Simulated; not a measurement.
# SnO₂: a line through a two-coordinate scan, part 2 of 3

One line of a two-coordinate grid on SnO2 (Fd-3m, No. 227; 12 atoms in the cell): shift of Sn1 along [0 0 1] is varied, at shift of Sn1 along [1 0 0] = −0.352 Å.

DFT LDA, scalar-relativistic, plane waves, PAW. Earlier steps stand in the parts before.

### Step 7. Grid point (−0.352 Å, 0.176 Å)

The input, input.yaml:

```yaml
crystal:
  lattice:
    - [0.0, 4.4289551266, 4.4289551266]
    - [4.4289551266, 0.0, 4.4289551266]
    - [4.4289551266, 4.4289551266, 0.0]
  atoms:
    - { symbol: Sn, position: [0.1846077387, 0.1051307538, 0.5653922613] }
    - { symbol: Sn, position: [0.625, 0.125, 0.125] }
    - { symbol: Sn, position: [0.125, 0.625, 0.125] }
    - { symbol: Sn, position: [0.125, 0.125, 0.125] }
    - { symbol: O, position: [0.8907311159, 0.8907311159, 0.8907311159] }
    - { symbol: O, position: [0.8907311159, 0.3278066522, 0.8907311159] }
    - { symbol: O, position: [0.8907311159, 0.8907311159, 0.3278066522] }
    - { symbol: O, position: [0.3278066522, 0.8907311159, 0.8907311159] }
    - { symbol: O, position: [0.9221933478, 0.3592688841, 0.3592688841] }
    - { symbol: O, position: [0.3592688841, 0.3592688841, 0.9221933478] }
    - { symbol: O, position: [0.3592688841, 0.9221933478, 0.3592688841] }
    - { symbol: O, position: [0.3592688841, 0.3592688841, 0.3592688841] }
basis:
  ecutwfc: 420
kpoints:
  mp_grid: { grid: [6, 6, 6] }
hamiltonian:
  xc: lda
  pseudopotentials: { kind: paw, paw: { folder: soft_1 } }
scf:
  occupations: { method: gaussian, width: 0.05 }
output:
  forces: true
  stress: true
  eigenvalues: true
  write_density: true
  write_potential: true
  elf: true
  volumetric_format: npy
```

The run is started by

```bash
$ dft run input.yaml --threads 4 --pin off --max-ram 8192MiB --backend cpu --events-out ev --progress --plain --runs-dir out
```

Output:

```text
Warning: <dir> the record states the generating functional pbe (its physics header spells it `PBE`), which answers neither for hamiltonian.xc's functional nor for the lda family's — results may be inconsistent (PPs are generated against a specific XC)
Warning: <dir> the record states the generating functional pbe (its physics header spells it `PBE`), which answers neither for hamiltonian.xc's functional nor for the lda family's — results may be inconsistent (PPs are generated against a specific XC)
Warning: RAYON_NUM_THREADS=4 ignored (pool sized by the plan → 4); use --threads N
Engine: dft, x86_64-unknown-linux-gnu
Pseudopotentials: kind: paw
Pseudopotential: Sn, paw, valence charge 14, recommended cutoff 420 eV (normal), <dir>
Pseudopotential: O, paw, valence charge 6, recommended cutoff 420 eV (normal), <dir>
Functional definition: SPW92
  exchange = slater_x
  correlation = pw_c
Crystal: 12 atoms, lattice volume = 173.754 Å³
Basis set: ecut = 420 eV, 3479 PW (Γ)
Bands: 64, of which v1, the nominal top of the filled ones, is band 52 counted from 1 (51 counted from 0)
Symmetry: 1 space group operations
Space group: P1 (ITA 1), of the structure as read, at distance tolerance 5.6e-5 Å
k-points: 112 of 216 (time reversal used)
Non-local potential: Sn, projectors of the file, l = 0: 2, l = 1: 2, l = 2: 2, l = 3: 1
Non-local potential: O, projectors of the file, l = 0: 2, l = 1: 2, l = 2: 1
PAW form: soft (Blöchl's): semilocal exchange-correlation on the pseudo side does not see the compensation charge
PAW frozen core: Sn, regenerated for the run's functional, and the local potential with it (the file was generated under x = pbe(κ = 0.804, μ = 0.2195149727645171), c = pbe(β = 0.06672455060314922))
PAW frozen core: O, regenerated for the run's functional, and the local potential with it (the file was generated under x = pbe(κ = 0.804, μ = 0.2195149727645171), c = pbe(β = 0.06672455060314922))
PAW one-centre angular grid: Sn, 590 points (default); XC on 64 Gauss nodes
PAW one-centre angular grid: O, 110 points (default); XC on 64 Gauss nodes
Initial density: superposition of atomic densities (chi_scale 0.1, normalization cell, long waves kept (reshape's long-wave potential 0.16 eV rms))
Initial wavefunctions: pseudopotential atomic-orbital guess
Functional: x = slater, c = lda
SCF iter   1: F=—  HF=-27957.166855 eV  |F-HF|=—  |Δ(HF+E_count)|=         —  Δρ=5.88e-2  dr2=5.32e0  ethr=3.10e-3  ⟨swp⟩=6.4  Hψ=29848  notcnv=0  defer=94
preconditioner: auto → Resta (q_TF=auto, 2.505 Å⁻¹)  ε∞=3.2  [insulator: Δε(μ)=1.591 eV  Ē_g=19.448 eV  σ=0.050 eV  W_gap=1.00  n_scr=58 (ndim 8)  ℏωp=28.7 eV  f_vac=0.140  D(μ)=0.00/eV (n_scr^D=0)  ε∞_Penn≈3.2]
SCF iter   2: F=—  HF=-27955.801402 eV  |F-HF|=—  |Δ(HF+E_count)|=    1.37e0  Δρ=2.95e-2  dr2=1.23e0  ethr=3.10e-3  ⟨swp⟩=2.7  Hψ=13611  notcnv=0  defer=696
SCF iter   3: F=—  HF=-27955.460787 eV  |F-HF|=—  |Δ(HF+E_count)|=   3.41e-1  Δρ=1.22e-2  dr2=2.50e-1  ethr=1.18e-3  ⟨swp⟩=3.4  Hψ=12787  notcnv=0  defer=696
SCF iter   4: F=—  HF=-27955.407415 eV  |F-HF|=—  |Δ(HF+E_count)|=   5.34e-2  Δρ=4.51e-3  dr2=3.14e-2  ethr=2.40e-4  ⟨swp⟩=2.1  Hψ=12601  notcnv=0  defer=684
SCF iter   5: F=—  HF=-27955.404982 eV  |F-HF|=—  |Δ(HF+E_count)|=   2.43e-3  Δρ=2.06e-3  dr2=6.34e-3  ethr=3.02e-5  ⟨swp⟩=2.1  Hψ=11196  notcnv=0  defer=665
SCF iter   6: F=—  HF=-27955.404950 eV  |F-HF|=—  |Δ(HF+E_count)|=   3.14e-5  Δρ=6.68e-4  dr2=7.08e-4  ethr=6.10e-6  ⟨swp⟩=2.0  Hψ=8909  notcnv=0  defer=665
SCF iter   7: F=—  HF=-27955.405297 eV  |F-HF|=—  |Δ(HF+E_count)|=   3.47e-4  Δρ=4.47e-4  dr2=3.09e-4  ethr=6.80e-7  ⟨swp⟩=2.0  Hψ=9553  notcnv=0  defer=665
SCF iter   8: F=—  HF=-27955.405294 eV  |F-HF|=—  |Δ(HF+E_count)|=   3.51e-6  Δρ=8.01e-5  dr2=1.40e-5  ethr=2.97e-7  ⟨swp⟩=2.0  Hψ=9294  notcnv=0  defer=665
SCF iter   9: F=—  HF=-27955.405415 eV  |F-HF|=—  |Δ(HF+E_count)|=   1.22e-4  Δρ=7.66e-5  dr2=9.26e-6  ethr=1.34e-8  ⟨swp⟩=2.6  Hψ=12911  notcnv=0  defer=665
SCF iter  10: F=—  HF=-27955.405415 eV  |F-HF|=—  |Δ(HF+E_count)|=   3.97e-7  Δρ=2.81e-5  dr2=1.32e-6  ethr=8.90e-9  ⟨swp⟩=2.0  Hψ=9660  notcnv=0  defer=665
SCF iter  11: F=—  HF=-27955.405415 eV  |F-HF|=—  |Δ(HF+E_count)|=   3.54e-7  Δρ=8.93e-6  dr2=1.63e-7  ethr=1.27e-9  ⟨swp⟩=2.0  Hψ=8592  notcnv=0  defer=665
SCF iter  12: F=-27955.405415 eV  HF=-27955.405415 eV  |F-HF|=2.07e-8  |Δ(HF+E_count)|=   3.48e-8  Δρ=5.11e-6  dr2=4.45e-8  ethr=9.62e-11  ⟨swp⟩=21.7  Hψ=62182  notcnv=0
SCF 1 converged in 12 iterations: F = -27955.405415 eV  dr2 = 4.45e-8
SCF converged after 12 iterations
Free energy (F): -27955.405415 eV
Harris-Foulkes:  -27955.405415 eV  (|F-HF|=2.07e-8)
Internal energy: -27955.405415 eV  (E = F + TS)
E sigma→0 (E₀):  -27955.405415 eV
Fermi energy:    6.918689 eV
--- Per-component energies (eV) ---
  E_band       = -590.164938
  E_kinetic    = 2032.967713
  E_local      = -9555.742798  (includes V_loc(G=0)·N_el)
  E_nonlocal   = 1037.168001
  E_hartree    = 4309.660091
  E_xc         = -1061.162123
  E_vxc        = -1047.410451  (∫ρ·V_xc dr)
  E_paw        = -18130.324323  (= ΣΔE_a)
  E_vpaw       = -1676.479123  (= ΣTr[D̂ρ^β])
  E_aug_tail   = 0.007477  (compensation charges beyond the density's cutoff)
  E_ewald      = -6590.454391
  E_core_change = 2.474936  (= ΣΔE_core)
  E_smearing   = -0.000000  (= −TS)
  E_closure    = -0.000000  (closes the sum)
  Σ components = -27955.405415   (vs F -27955.405415, Δ=0.00e0)
--- Forces (eV/Å), atoms counted from 1 ---
  atom   1  Sn    13.65933054     3.06387943    -5.92271487
  atom   2  Sn    -2.95290549     0.00117633     4.08951959
  atom   3  Sn     0.33860401    -1.58831920     0.52439422
  atom   4  Sn    -1.11188905    -3.27465495    -0.19906633
  atom   5  O     -0.24810233     0.28065251     0.34492141
  atom   6  O     -0.29683955     0.42727707    -0.20077287
  atom   7  O      0.12998034     0.36212058    -0.25737177
  atom   8  O     -0.40319024    -0.03060873     0.12179718
  atom   9  O     -0.43518646     0.46315664     0.11674357
  atom  10  O      0.04665830     0.39694335    -0.22569844
  atom  11  O     -8.64301403    -0.27552967    -0.28090709
  atom  12  O     -0.08348149     0.17389626     1.88914618
  max |Σ_I F_I| component: 3.55e-5 eV/Å
--- Stress (GPa, compression-positive) ---
       13.597188       1.253454       0.233657
        1.253455      -0.036382       0.236441
        0.233656       0.236441       3.889562
  P = ⅓ Tr σ = 5.8168 GPa (58.168 kbar)
--- Band table (eV; the first three rows and the last of 112) ---
  k-point 0: bands = ["-16.2920", "-15.2842", "-15.0627", "-14.6618", "-14.4220", "-14.3668", "-14.2469", "-14.1879", "-14.0646", "-14.0494", "-14.0296", "-14.0027", "-13.9645", "-13.9362", "-13.9275", "-13.8473", "-13.8029", "-13.7916", "-13.7733", "-13.7408", "-12.8664", "-11.2905", "-10.7911", "-10.6858", "-10.6249", "-9.0423", "-8.9375", "-8.7136", "-1.3884", "-1.1404", "-1.0384", "0.5016", "0.6027", "0.7274", "2.0056", "2.6708", "2.8422", "2.9004", "3.0115", "3.1988", "3.3355", "4.2600", "4.6927", "4.8522", "4.9424", "4.9624", "5.1871", "5.3256", "5.4451", "5.6781", "5.9471", "6.3483", "7.4891", "11.0231", "11.0741", "11.1082", "11.4594", "11.6523", "11.9157", "14.3786", "15.7716", "16.2334", "16.2918", "16.8387"]
  k-point 1: bands = ["-16.2809", "-15.2564", "-15.0524", "-14.6390", "-14.4252", "-14.3881", "-14.2531", "-14.2039", "-14.0702", "-14.0589", "-14.0374", "-14.0019", "-13.9815", "-13.9380", "-13.9287", "-13.8478", "-13.8192", "-13.8002", "-13.7756", "-13.7414", "-12.8466", "-11.3186", "-10.8636", "-10.5878", "-10.5205", "-9.1077", "-8.9519", "-8.7607", "-1.3066", "-1.0631", "-0.9600", "0.6081", "0.6493", "0.8243", "2.0003", "2.6154", "2.7278", "2.8636", "3.0077", "3.0714", "3.3214", "4.2328", "4.6048", "4.7835", "4.8412", "4.8833", "5.0955", "5.2643", "5.3179", "5.5697", "5.9220", "6.3356", "7.9373", "11.0929", "11.1641", "11.2024", "11.5332", "11.9071", "12.1932", "14.4312", "15.6141", "16.0860", "16.2227", "16.6429"]
  k-point 2: bands = ["-16.2579", "-15.1965", "-15.0241", "-14.5901", "-14.4539", "-14.4324", "-14.2947", "-14.2008", "-14.0890", "-14.0781", "-14.0567", "-14.0046", "-13.9976", "-13.9403", "-13.9323", "-13.8552", "-13.8408", "-13.8217", "-13.7767", "-13.7421", "-12.8041", "-11.3927", "-10.9534", "-10.3847", "-10.2928", "-9.3202", "-9.0345", "-8.7895", "-1.1654", "-0.9647", "-0.6582", "0.7262", "0.8798", "1.0383", "1.8160", "2.4357", "2.5692", "2.6781", "2.9539", "3.0661", "3.3354", "4.1522", "4.2860", "4.5022", "4.6626", "4.7998", "5.0336", "5.1421", "5.2075", "5.3887", "5.8811", "6.3094", "8.7987", "10.9684", "11.3555", "11.4345", "11.6314", "12.6622", "12.8645", "14.5984", "15.1110", "15.6312", "15.9635", "16.2173"]
  k-point 111: bands = ["-16.2513", "-15.2558", "-14.7629", "-14.5410", "-14.4815", "-14.4356", "-14.3062", "-14.2298", "-14.1754", "-14.1162", "-14.0188", "-13.9944", "-13.9847", "-13.9618", "-13.9421", "-13.9271", "-13.8829", "-13.8640", "-13.8071", "-13.7755", "-12.7516", "-11.5188", "-10.7532", "-10.2923", "-9.9625", "-9.7209", "-9.1523", "-8.7490", "-1.0618", "-0.9603", "-0.3569", "0.6290", "1.0585", "1.0851", "1.7563", "2.2926", "2.4084", "2.8132", "2.9970", "3.2374", "3.2756", "3.7867", "3.9570", "4.2112", "4.6007", "4.9258", "5.0854", "5.2192", "5.2260", "5.5909", "5.6313", "6.1625", "9.1765", "10.9225", "11.4661", "11.4853", "11.8555", "13.3851", "13.4253", "14.6525", "14.7463", "14.7645", "15.3260", "15.9856"]
```

It took 39 s on 4 threads of AMD EPYC 7R43 (Zen 3), shared host; peak memory 1.1 GiB.

Density in a lattice plane of the grid's cell (edges 6.26 and 6.26 Å, at 0.105 of the third edge), which holds Sn.

Values in e/Å³, 12 rows by 12 columns:
```
 0.21  0.20  0.29  0.32  0.17  0.09  0.08  0.10  0.21  0.33  0.26  0.20
 0.18  0.18  0.21  0.25  0.15  0.06  0.03  0.03  0.07  0.17  0.24  0.19
 0.27  0.41  0.33  0.23  0.15  0.06  0.02  0.01  0.02  0.07  0.15  0.20
 0.39  3.01  3.94  0.76  0.17  0.06  0.02  0.01  0.01  0.02  0.06  0.13
 0.28  3.92 11.38  5.86  0.52  0.09  0.03  0.01  0.01  0.01  0.03  0.08
 0.16  0.76  5.83  7.19  1.34  0.20  0.07  0.03  0.02  0.02  0.03  0.07
 0.15  0.24  0.63  1.44  0.69  0.27  0.15  0.08  0.05  0.06  0.06  0.09
 0.29  0.32  0.32  0.54  0.52  0.34  0.34  0.26  0.16  0.15  0.15  0.17
 1.26  2.72  0.89  0.41  0.46  0.44  1.31  2.73  0.84  0.28  0.27  0.32
 1.70  9.10  7.44  0.88  0.28  0.32  1.72  9.13  7.41  0.87  0.27  0.30
 0.47  4.93  9.09  2.72  0.30  0.19  0.44  4.96  9.07  2.69  0.33  0.23
 0.24  0.46  1.69  1.26  0.28  0.15  0.16  0.41  1.68  1.27  0.35  0.24
```
Columns run along the first of these edges and rows up along the second, over one cell in 12 and 12 even steps from the bottom left corner. Atoms in the plane (fractional): Sn at (0.18, 0.57), Sn at (0.63, 0.13), Sn at (0.13, 0.12).

ELF in the same plane.

Values, 12 rows by 12 columns:
```
0.21 0.11 0.17 0.21 0.13 0.09 0.10 0.08 0.15 0.22 0.16 0.14
0.14 0.12 0.16 0.33 0.24 0.05 0.03 0.02 0.08 0.29 0.31 0.14
0.17 0.20 0.18 0.25 0.27 0.12 0.01 0.01 0.02 0.16 0.30 0.24
0.20 0.11 0.09 0.20 0.14 0.06 0.02 0.00 0.00 0.02 0.07 0.13
0.17 0.09 0.00 0.04 0.19 0.08 0.02 0.01 0.00 0.01 0.02 0.07
0.15 0.20 0.04 0.01 0.20 0.16 0.08 0.02 0.02 0.01 0.03 0.10
0.17 0.14 0.19 0.20 0.20 0.17 0.16 0.06 0.06 0.12 0.05 0.09
0.17 0.17 0.19 0.40 0.36 0.18 0.18 0.16 0.14 0.27 0.23 0.13
0.20 0.13 0.20 0.27 0.42 0.24 0.20 0.13 0.21 0.22 0.32 0.21
0.18 0.01 0.02 0.20 0.17 0.17 0.17 0.01 0.02 0.20 0.18 0.18
0.19 0.06 0.01 0.13 0.16 0.12 0.19 0.07 0.01 0.12 0.17 0.13
0.20 0.19 0.17 0.20 0.17 0.16 0.15 0.19 0.18 0.19 0.18 0.22
```
Columns run along the first of these edges and rows up along the second, over one cell in 12 and 12 even steps from the bottom left corner. Atoms in the plane (fractional): Sn at (0.18, 0.57), Sn at (0.63, 0.13), Sn at (0.13, 0.12).

Both are smooth fields of the valence electrons: close to the nuclei they are not physical.

Maxima of ELF outside the ion cores: 0.88 beside O, off the lines to its neighbours, 0.6 Å from O; 0.83 in the shell around O, 0.6 Å from O.

That is 2.6 eV from the zero.

(Continued in part 3 of 3.)
